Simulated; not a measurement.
# Ta: response to strain

Ta is deformed so: z strained by -1 % at fixed volume. What stress and forces result, by LAPW, PAW and all-electron datasets made for the crystal?

Computed with an electronic-structure code (DFT PBE, scalar-relativistic, unless a step's input says otherwise).

2 further runs of the same task are left out: 2 that didn't finish. Runs told in other sessions of the task aren't counted.

## (1) Starting point

The structure is cubic, space group Im-3m (No. 229). The conventional cell has a = 3.303 Å, b = 3.303 Å, c = 3.303 Å, α = 90.00°, β = 90.00°, γ = 90.00°. Around Ta (site symmetry m-3m) lie 8 Ta at 2.86 Å.

Coordinates:

```
Ta
1.0
    -1.65128    1.65128    1.65128
     1.65128   -1.65128    1.65128
     1.65128    1.65128   -1.65128
Ta
1
Cartesian
  0.0000 0.0000 0.0000
```

## (2) The deformed structure

Space group Im-3m before, I4/mmm after.

## (3) LAPW, all electrons

input.yaml

```yaml
crystal:
  lattice:
    - [-1.6595988436, 1.6595988436, 1.6347672]
    - [1.6595988436, -1.6595988436, 1.6347672]
    - [1.6595988436, 1.6595988436, -1.6347672]
  atoms:
    - { symbol: Ta, position: [0.0, 0.0, 0.0] }
kpoints:
  mp_grid: { grid: [17, 17, 17] }
scf:
  occupations: { method: fermi_dirac, width: 0.08 }
hamiltonian:
  xc: pbe
  pseudopotentials: { kind: all_electron, lapw: { basis_error: 0.0005 } }
output:
  forces: true
  stress: true
  eigenvalues: true
```

Started as:

```sh
$ dft run input.yaml --threads 1 --pin off --max-ram 2048MiB --backend cpu --events-out ev --progress --plain --runs-dir out
```

The log of the run (excerpt; [...] marks lines left out):

```text
LAPW: plane waves up to 8.618 Å⁻¹, error target 5.0e-4 eV per atom; small_component_spin mean_spin; Ta in spheres of 1.430 Å, 43 of its electrons in bands, Dirac shells []
[...]
Pseudopotentials: kind: all_electron
Pseudopotential: Ta, LAPW, valence charge 43, Koelling and Harmon's equation, gaussian nucleus
Functional definition: PBE
[...]
Crystal: 1 atoms, lattice volume = 18.010 Å³
Basis set: ecut = 282.9342519241326 eV, 201 PW (Γ), exchange–correlation at level 2
Bands: 26, of which v1, the nominal top of the filled ones, is band 22 counted from 1 (21 counted from 0)
Symmetry: 16 space group operations
Space group: I4/mmm (ITA 139), of the structure as read, at distance tolerance 2.6e-5 Å
k-points: 405 of 4913
[...]
SCF iter   1: F=—  HF=-424569.254786 eV  |F-HF|=—  |Δ(HF+E_count)|=         —  Δρ=2.61e-2  dr2=8.08e-2  ethr=1.87e-4  ⟨swp⟩=2.9  Hψ=65175  notcnv=0
[...]
the basis was enlarged: its passes take 719.9 KiB over the memory plan, 1 of 1 planned eigensolver slots
[...]
SCF iter   8: F=-424569.116560 eV  HF=-424569.116560 eV  |F-HF|=2.44e-9  |Δ(HF+E_count)|=   8.76e-8  Δρ=6.74e-6  dr2=3.50e-9  ethr=8.39e-10  ⟨swp⟩=2.5  Hψ=31751  notcnv=0
[...]
SCF converged after 8 iterations
Free energy (F): -424569.116560 eV
[...]
E sigma→0 (E₀):  -424569.102804 eV
Entropy (-TS):   -0.027511 eV (-27.511 meV/atom)
Fermi energy:    24.812677 eV
[...]
--- Forces (eV/Å), atoms counted from 1 ---
  atom   1  Ta    -0.00000000     0.00000000     0.00000000
[...]
--- Stress (GPa, compression-positive) ---
        2.563212       0.000000       0.000000
        0.000000       2.563212       0.000000
        0.000000       0.000000       4.128333
  P = ⅓ Tr σ = 3.0849 GPa (30.849 kbar)
--- Band table (eV; the first three rows and the last of 405) ---
  k-point 0: bands = ["-369.5881", "-369.5881", "-369.5880", "-191.1508", "-191.1493", "-191.1326", "-191.1326", "-191.1315", "-42.2884", "-8.2350", "-8.2350", "-8.2320", "5.9465", "5.9465", "5.9465", "5.9970", "5.9970", "6.0006", "6.0496", "16.9055", "25.4111", "25.6037", "25.6037", [...]
[...]
```

Run time: 49 s. Hardware: 1 thread of AMD EPYC 7R43 (Zen 3), shared host; peak memory 0.71 GiB.

In short: pressure 3.08 GPa; no gap.

## (4) PAW with frozen cores

Changes to input.yaml since step 3:

```diff
@@ -13,3 +13,3 @@
   xc: pbe
-  pseudopotentials: { kind: all_electron, lapw: { basis_error: 0.0005 } }
+  pseudopotentials: { kind: paw }
 output:
@@ -18 +18,2 @@
   eigenvalues: true
+  efg: { contact_densities: true }
```

Started as:

```sh
$ dft run input.yaml --threads 1 --pin off --max-ram 2048MiB --backend cpu --events-out ev --progress --plain --runs-dir out
```

The log of the run (excerpt; [...] marks lines left out):

```text
Ta: output.efg is read without spin–orbit coupling, which moves field gradients at and beside such atoms by some per cent and up to a factor of two; PAW files take it under magnetization.noncollinear and magnetization.spin_orbit
[...]
Pseudopotentials: kind: paw
Pseudopotential: Ta, paw, valence charge 13, recommended cutoff 420 eV (normal)
[... 1 set-up line as earlier in the session ...]
[...]
Crystal: 1 atoms, lattice volume = 18.010 Å³
Basis set: ecut = 420 eV, 353 PW (Γ), exchange–correlation on 40×40×40 points (8 copies of the dense FFT grid, shifted against one another)
Bands: 11, of which v1, the nominal top of the filled ones, is band 7 counted from 1 (6 counted from 0)
[... 2 set-up lines as earlier in the session ...]
k-points: 405 of 4913
[...]
SCF converged after 6 iterations
Free energy (F): -9932.261807 eV
[...]
E sigma→0 (E₀):  -9932.248074 eV
Entropy (-TS):   -0.027464 eV (-27.464 meV/atom)
Fermi energy:    18.648491 eV
[...]
--- Forces (eV/Å), atoms counted from 1 ---
  atom   1  Ta    -0.00000000     0.00000000     0.00000000
[...]
--- Stress (GPa, compression-positive) ---
        2.627105       0.000000      -0.000000
        0.000000       2.627105       0.000000
       -0.000000      -0.000000       4.190602
  P = ⅓ Tr σ = 3.1483 GPa (31.483 kbar)
--- PAW observables at the nuclei: V_zz in 10²¹ V/m², potentials from the cell's mean, atoms counted from 1 ---
  atom   1  Ta V_zz =    -1.072087   η = 0.0000   by run symmetry: allowed
            electrostatic potential = -14501.670533 V   contact ρ = 8154558.745353 e/Å³
--- Band table (eV; the first three rows and the last of 405) ---
  k-point 0: bands = ["-48.4292", "-14.3796", "-14.3796", "-14.3765", "10.7430", "19.2515", "19.4444", "19.4444", "22.5168", "22.7838", "33.1759"]
[...]
```

Run time: 5.3 s. Hardware: 1 thread of AMD EPYC 7R43 (Zen 3), shared host; peak memory 0.46 GiB.

In short: pressure 3.15 GPa; no gap; Vzz Ta -1.07 (η = 0.00) (10²¹ V/m²).

## (5) All-electron PAW on datasets made for the crystal

Changes to input.yaml since step 4:

```diff
@@ -13,3 +13,3 @@
   xc: pbe
-  pseudopotentials: { kind: paw }
+  pseudopotentials: { kind: all_electron, datasets: crystal }
 output:
```

Started as:

```sh
$ dft run input.yaml --threads 1 --pin off --max-ram 2048MiB --backend cpu --events-out ev --progress --plain --runs-dir out
```

The log of the run (excerpt; [...] marks lines left out):

```text
[...]
Ta: output.efg is read without spin–orbit coupling, which moves field gradients at and beside such atoms by some per cent and up to a factor of two; PAW files take it under magnetization.noncollinear and magnetization.spin_orbit
[...]
[... 1 set-up line as earlier in the session ...]
Pseudopotential: Ta, paw, valence charge 27, recommended cutoff 240 eV (normal), Koelling and Harmon's equation, gaussian nucleus
[... 1 set-up line as earlier in the session ...]
[...]
Crystal: 1 atoms, lattice volume = 18.010 Å³
Basis set: ecut = 240 eV, 141 PW (Γ), exchange–correlation on 30×30×30 points (8 copies of the dense FFT grid, shifted against one another)
Bands: 11, of which v1, the nominal top of the filled ones, is band 7 counted from 1 (6 counted from 0)
[... 2 set-up lines as earlier in the session ...]
k-points: 405 of 4913
[...]
Fermi energy:    24.812714 eV
[...]
  The terms above E_closure are by the made datasets' own strengths, without shells solved beside the bands.
--- Forces (eV/Å), atoms counted from 1 ---
  atom   1  Ta     0.00000000    -0.00000000     0.00000000
[...]
--- Stress (GPa, compression-positive) ---
        2.564622       0.000000       0.000000
        0.000000       2.564622       0.000000
       -0.000000       0.000000       4.129408
  P = ⅓ Tr σ = 3.0862 GPa (30.862 kbar)
  It holds what live shells' own plane waves past their cutoff add
--- PAW observables at the nuclei: V_zz in 10²¹ V/m², potentials from the cell's mean, atoms counted from 1 ---
  atom   1  Ta V_zz =    -1.031747   η = 0.0000   by run symmetry: allowed
            electrostatic potential = -14501.565765 V   contact ρ = 8150699.887050 e/Å³
--- Band table (eV; the first three rows and the last of 405) ---
  k-point 0: bands = ["-42.2883", "-8.2349", "-8.2349", "-8.2320", "16.9055", "25.4112", "25.6038", "25.6038", "28.6752"]
[...]
```

Run time: 31 s. Hardware: 1 thread of AMD EPYC 7R43 (Zen 3), shared host; peak memory 0.83 GiB.

Result: pressure 3.09 GPa; no gap; Vzz Ta -1.03 (η = 0.00) (10²¹ V/m²).

## (6) Side by side

Stress (GPa, compression positive):

```
          method    xx    yy    zz    yz    xz    xy
            LAPW  2.56  2.56  4.13  0.00  0.00  0.00
             PAW  2.63  2.63  4.19  0.00  0.00  0.00
crystal datasets  2.56  2.56  4.13  0.00  0.00  0.00
```

```
          method  pressure (GPa)  Vzz Ta (10²¹ V/m²)  SCF cycles, by the record's count   time
            LAPW            3.08                   –                                  8   49 s
             PAW            3.15               -1.07                                  6  5.3 s
crystal datasets            3.09               -1.03                                  7   31 s
```

## (7) Summary of results

```
                                 quantity                                           value
                                 pressure  LAPW 3.08, PAW 3.15, crystal datasets 3.09 GPa
largest shear or deviatoric stress (LAPW)                                        1.04 GPa
```

In words: The largest part of the stress beyond the pressure is 1.04 GPa in size, in the zz component. No run of the undeformed cell stands beside it, so pressure and stress hold what the given cell had before the change, as far as its symmetry allows. PAW: stress within 0.07 GPa of LAPW. Crystal datasets: stress within 0.01 GPa of LAPW. Spin-orbit coupling is left out, though the cell holds Ta; in elements this heavy it can shift bands and gaps by tenths of an eV.
